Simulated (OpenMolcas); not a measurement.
# Ni⁴⁺ among point charges: CASSCF and CASPT2 levels and susceptibility, part 2 of 2

Aim: the splitting of the states of Ni⁴⁺ in the field of 6 point charges, its lowest levels with spin-orbit coupling and its magnetic susceptibility.

OpenMolcas 26.06; ANO-RCC-VDZP, DKH2, active space 6 electrons in 5 orbitals (3d), orbitals: per spin and parity. Surroundings: 6 point charges of -2.2 e arranged as an octahedron (Oh), 1.94 Å from the ion.

### Step 7. CASPT2: IPEA 0.25, imaginary shift 0.1 (closed shells correlated: 3s 3p)

File a.inp:

```
>>> COPY JOB001 $Project.JobIph
&CASPT2
Multistate=5 1 2 3 4 5
NoMult
Frozen=2 3
IPEA=0.25
Imaginary=0.1
MaxIter=60
WThr=0.0 0.3 0.05
PrWF=0.5
NoMix
>>> COPY JOB002 $Project.JobIph
&CASPT2
Multistate=45 1 2 3 4 5 6 7 8 9 10 11 12 13 14 15 16 17 18 19 20 21 22
23 24 25 26 27 28 29 30 31 32 33 34 35 36 37 38 39 40 41 42 43 44 45
NoMult
Frozen=2 3
IPEA=0.25
Imaginary=0.1
MaxIter=60
WThr=0.0 0.3 0.05
PrWF=0.5
NoMix
>>> COPY JOB003 $Project.JobIph
&CASPT2
Multistate=50 1 2 3 4 5 6 7 8 9 10 11 12 13 14 15 16 17 18 19 20 21 22
23 24 25 26 27 28 29 30 31 32 33 34 35 36 37 38 39 40 41 42 43 44 45 46
47 48 49 50
NoMult
Frozen=2 3
IPEA=0.25
Imaginary=0.1
MaxIter=60
WThr=0.0 0.3 0.05
PrWF=0.5
NoMix
```

The program printed:

```text
Orbital specifications:
      -----------------------

      Symmetry species                           1   2
                                                ag  au
      Frozen orbitals                            2   3
      Inactive orbitals                          1   3
      Active orbitals                            5   0
      Secondary orbitals                         7  13
      Deleted orbitals                           0   0
      Number of basis functions                 15  19
Type of calculation                        SS-CASPT2
      Fock operator                              state-specific
      IPEA shift                                 0.25
      Real shift                                 0.00
      Imaginary shift                            0.10
      The input orbitals will be transformed to quasi-canonical
Reference energy:       -1529.4109816717
      E2 (Non-variational):      -0.2958981071
      Shift correction:          -0.0000525838
      E2 (Variational):          -0.2959506909
      Total energy:           -1529.7069323626
      Residual norm:              0.0000005186
      Reference weight:           0.96478
      Contributions to the CASPT2 correlation energy
      Active & Virtual Only:         -0.0851206108
      One Inactive Excited:          -0.1473234983
      Two Inactive Excited:          -0.0634539980
Reference energy:       -1529.4109816717
      E2 (Non-variational):      -0.2958990102
      Shift correction:          -0.0000526738
      E2 (Variational):          -0.2959516840
      Total energy:           -1529.7069333558
      Residual norm:              0.0000006262
      Reference weight:           0.96477
      Contributions to the CASPT2 correlation energy
      Active & Virtual Only:         -0.0851223509
      One Inactive Excited:          -0.1473227040
      Two Inactive Excited:          -0.0634539553
::    CASPT2 Root  1     Total energy:  -1529.70693236
::    CASPT2 Root  2     Total energy:  -1529.70693336
::    CASPT2 Root  3     Total energy:  -1529.70693512
::    CASPT2 Root  4     Total energy:  -1529.69152054
::    CASPT2 Root  5     Total energy:  -1529.69152398
Orbital specifications:
      -----------------------

      Symmetry species                           1   2
                                                ag  au
      Frozen orbitals                            2   3
      Inactive orbitals                          1   3
      Active orbitals                            5   0
      Secondary orbitals                         7  13
      Deleted orbitals                           0   0
      Number of basis functions                 15  19
Type of calculation                        SS-CASPT2
      Fock operator                              state-specific
      IPEA shift                                 0.25
      Real shift                                 0.00
      Imaginary shift                            0.10
      The input orbitals will be transformed to quasi-canonical
Reference energy:       -1529.2823988689
      E2 (Non-variational):      -0.2999809396
      Shift correction:          -0.0000520696
      E2 (Variational):          -0.3000330091
      Total energy:           -1529.5824318780
      Residual norm:              0.0000001327
      Reference weight:           0.96448
      Contributions to the CASPT2 correlation energy
      Active & Virtual Only:         -0.0847718734
      One Inactive Excited:          -0.1557728281
      Two Inactive Excited:          -0.0594362381
Reference energy:       -1529.2823988689
      E2 (Non-variational):      -0.2993695709
      Shift correction:          -0.0000517538
      E2 (Variational):          -0.2994213247
      Total energy:           -1529.5818201936
      Residual norm:              0.0000001519
      Reference weight:           0.96464
      Contributions to the CASPT2 correlation energy
      Active & Virtual Only:         -0.0845784019
      One Inactive Excited:          -0.1554287482
      Two Inactive Excited:          -0.0593624209
::    CASPT2 Root  1     Total energy:  -1529.58243188
::    CASPT2 Root  2     Total energy:  -1529.58182019
::    CASPT2 Root  3     Total energy:  -1529.58245925
::    CASPT2 Root  4     Total energy:  -1529.57791779
::    CASPT2 Root  5     Total energy:  -1529.57740308
::    CASPT2 Root  6     Total energy:  -1529.57730438
::    CASPT2 Root  7     Total energy:  -1529.57452725
::    CASPT2 Root  8     Total energy:  -1529.57429016
::    CASPT2 Root  9     Total energy:  -1529.57461037
::    CASPT2 Root 10     Total energy:  -1529.56827575
::    CASPT2 Root 11     Total energy:  -1529.56831993
::    CASPT2 Root 12     Total energy:  -1529.57500233
::    CASPT2 Root 13     Total energy:  -1529.57501857
::    CASPT2 Root 14     Total energy:  -1529.57501780
::    CASPT2 Root 15     Total energy:  -1529.56329004
::    CASPT2 Root 16     Total energy:  -1529.56320292
::    CASPT2 Root 17     Total energy:  -1529.56327955
::    CASPT2 Root 18     Total energy:  -1529.55893935
::    CASPT2 Root 19     Total energy:  -1529.55739323
::    CASPT2 Root 20     Total energy:  -1529.55742220
::    CASPT2 Root 21     Total energy:  -1529.56029159
::    CASPT2 Root 22     Total energy:  -1529.55073439
::    CASPT2 Root 23     Total energy:  -1529.55074168
::    CASPT2 Root 24     Total energy:  -1529.55072351
::    CASPT2 Root 25     Total energy:  -1529.54162234
::    CASPT2 Root 26     Total energy:  -1529.54185664
::    CASPT2 Root 27     Total energy:  -1529.53444604
::    CASPT2 Root 28     Total energy:  -1529.53463893
::    CASPT2 Root 29     Total energy:  -1529.53447832
::    CASPT2 Root 30     Total energy:  -1529.53544582
Orbital specifications:
      -----------------------

      Symmetry species                           1   2
                                                ag  au
      Frozen orbitals                            2   3
      Inactive orbitals                          1   3
      Active orbitals                            5   0
      Secondary orbitals                         7  13
      Deleted orbitals                           0   0
      Number of basis functions                 15  19
Type of calculation                        SS-CASPT2
      Fock operator                              state-specific
      IPEA shift                                 0.25
      Real shift                                 0.00
      Imaginary shift                            0.10
      The input orbitals will be transformed to quasi-canonical
Reference energy:       -1529.2253702136
      E2 (Non-variational):      -0.2953993891
      Shift correction:          -0.0000473980
      E2 (Variational):          -0.2954467871
      Total energy:           -1529.5208170008
      Residual norm:              0.0000000429
      Reference weight:           0.96614
      Contributions to the CASPT2 correlation energy
      Active & Virtual Only:         -0.0834575225
      One Inactive Excited:          -0.1522168417
      Two Inactive Excited:          -0.0597250248
Reference energy:       -1529.2189392321
      E2 (Non-variational):      -0.2993727757
      Shift correction:          -0.0000508580
      E2 (Variational):          -0.2994236337
      Total energy:           -1529.5183628658
      Residual norm:              0.0000000951
      Reference weight:           0.96487
      Contributions to the CASPT2 correlation energy
      Active & Virtual Only:         -0.0840024549
      One Inactive Excited:          -0.1579083970
      Two Inactive Excited:          -0.0574619238
::    CASPT2 Root  1     Total energy:  -1529.52081700
::    CASPT2 Root  2     Total energy:  -1529.51836287
::    CASPT2 Root  3     Total energy:  -1529.51777220
::    CASPT2 Root  4     Total energy:  -1529.51913895
::    CASPT2 Root  5     Total energy:  -1529.51230973
::    CASPT2 Root  6     Total energy:  -1529.51237083
::    CASPT2 Root  7     Total energy:  -1529.51224068
::    CASPT2 Root  8     Total energy:  -1529.50617244
::    CASPT2 Root  9     Total energy:  -1529.50616265
::    CASPT2 Root 10     Total energy:  -1529.50276852
::    CASPT2 Root 11     Total energy:  -1529.50100400
::    CASPT2 Root 12     Total energy:  -1529.50105729
::    CASPT2 Root 13     Total energy:  -1529.50077064
::    CASPT2 Root 14     Total energy:  -1529.50793156
::    CASPT2 Root 15     Total energy:  -1529.50387053
::    CASPT2 Root 16     Total energy:  -1529.50386459
::    CASPT2 Root 17     Total energy:  -1529.50516419
::    CASPT2 Root 18     Total energy:  -1529.49697990
::    CASPT2 Root 19     Total energy:  -1529.49672503
::    CASPT2 Root 20     Total energy:  -1529.49038119
::    CASPT2 Root 21     Total energy:  -1529.49047879
::    CASPT2 Root 22     Total energy:  -1529.49036550
::    CASPT2 Root 23     Total energy:  -1529.47602463
::    CASPT2 Root 24     Total energy:  -1529.47947690
::    CASPT2 Root 25     Total energy:  -1529.47940030
::    CASPT2 Root 26     Total energy:  -1529.47941338
::    CASPT2 Root 27     Total energy:  -1529.46443354
::    CASPT2 Root 28     Total energy:  -1529.46442397
::    CASPT2 Root 29     Total energy:  -1529.42981847
::    CASPT2 Root 30     Total energy:  -1529.42630022
```

Time for this run: 5 s (1 thread, shared host).

SS-CASPT2: lowest energy less the reference's lowest, -0.2960 hartree; reference weights 0.955 to 0.966.

Spin-free states, with their symmetry labels:

| state | degeneracy | E (cm-1) | free-ion L (%) |
| --- | --- | --- | --- |
| 5T2 | 3 | 0 | D (100) |
| 5E | 2 | 3382 | D (100) |
| 3T1 | 3 | 27368 | H (87) |
| 3T2 | 3 | 28398 | H (95) |
| 3T1 | 3 | 28953 | P (71) |
| 3T1 | 3 | 29071 | H (77) |
| 3E | 2 | 30427 | H (97) |
| 3T2 | 3 | 31533 | F (78) |
| 3A2 | 1 | 32184 | F (100) |
| 3T1 | 3 | 32705 | F (61) |
| 3T2 | 3 | 34282 | G (82) |
| 3E | 2 | 36256 | G (97) |
| 3A1 | 1 | 37637 | G (100) |
| 3T1 | 3 | 37840 | G (83) |
| 1A1 | 1 | 40848 | I (65) |
| 1T1 | 3 | 41373 | I (80) |
| 1T2 | 3 | 42716 | I (98) |
| 1A1 | 1 | 43676 | G (60) |
| 3T2 | 3 | 43940 | D (99) |
| 1E | 2 | 44063 | I (57) |
| 1T1 | 3 | 44473 | G (80) |
| 1A2 | 1 | 44809 | I (100) |
| 1T2 | 3 | 45209 | I (93) |
| 3E | 2 | 45593 | D (99) |

With spin-orbit coupling:

```csv
E (cm-1),Degeneracy,Label,2S+1
0,3,T2,5
320,2,E,5
380,3,T1,5
750,1,A1,5
980,3,T1,5
1100,3,T2,5
4100,1,A2,5
4170,3,T2,5
4220,2,E,5
4300,3,T1,5
4380,1,A1,5
27610,2,E,3
27660,3,T2,3
28100,1,A1,3
28210,3,T1,3
28680,2,E,3
28690,3,T2,3
28710,1,A2,3
29000,3,T2,3
29060,3,T1,3
29350,2,E,3
29540,1,A1,3
29540,3,T1,3
29650,2,E,3
```

Powder χT (cm³ K/mol): 3.39 at 2 K, 3.41 at 5 K, 3.45 at 10 K, 3.52 at 20 K, 3.74 at 50 K, 4.08 at 100 K, 4.33 at 150 K, 4.48 at 200 K, 4.57 at 250 K, 4.62 at 300 K.

### Step 8. The methods side by side

A. CASSCF
B. SS-CASPT2, IPEA 0.25, imaginary shift 0.1 (closed shells correlated: 3s 3p)

```
method  ground state  first state of that spin (cm-1)  first gap with spin-orbit (cm-1)  χT at 300 K
     A           5T2                          5E 2974                             305.1         4.68
     B           5T2                          5E 3382                             317.5         4.62
```

### Step 9. What came out

What follows sums up all 2 parts.

| quantity | value |
| --- | --- |
| method | SS-CASPT2, IPEA 0.25, imaginary shift 0.1 (closed shells correlated: 3s 3p) |
| spin-free ground state | 5T2, 3-fold in its orbital part |
| first state of the same spin within the active space | 5E at 3380 cm⁻¹ |
| lowest level | 3-fold T2 |
| next level | 317.5 cm⁻¹ |
| χT at 300 K | 4.62 cm³ K/mol |
| effective moment at 300 K | 6.08 μB |

Cost by method:

| method | time of its own steps | time with the reference |
| --- | --- | --- |
| A. CASSCF | 24 s | 24 s |
| B. SS-CASPT2, IPEA 0.25, imaginary shift 0.1, +3s 3p | 5 s | 29 s |

Times are of one thread on a shared host.

**Reading.** The spin-free ground state (5T2) comes to 100 % from free-ion D terms and keeps the highest spin of the shell. χT at 300 K is 4.62, against 3.01 cm³ K/mol for the spin alone, so orbital moment adds to it. An active space of the d shell alone favours high spin; real ions in strong fields can be low spin. CASPT2 does not keep the components of a term degenerate, and the means are used. The field of point charges can differ much from that of real complexes. With metal d orbitals alone active, the gaps between spin states are rough; where two lie within a few thousand cm-1, their order is open. This is an electrostatic model: the charges have no orbitals.

Cost: of two timed runs behind this, the shorter needed 5 s of wall time and the longer 24 s, on one thread (processor not recorded). Launch command: `OMP_NUM_THREADS=1 MOLCAS_MEM=1689 MOLCAS_PROJECT=a pymolcas a.inp > a.log`.
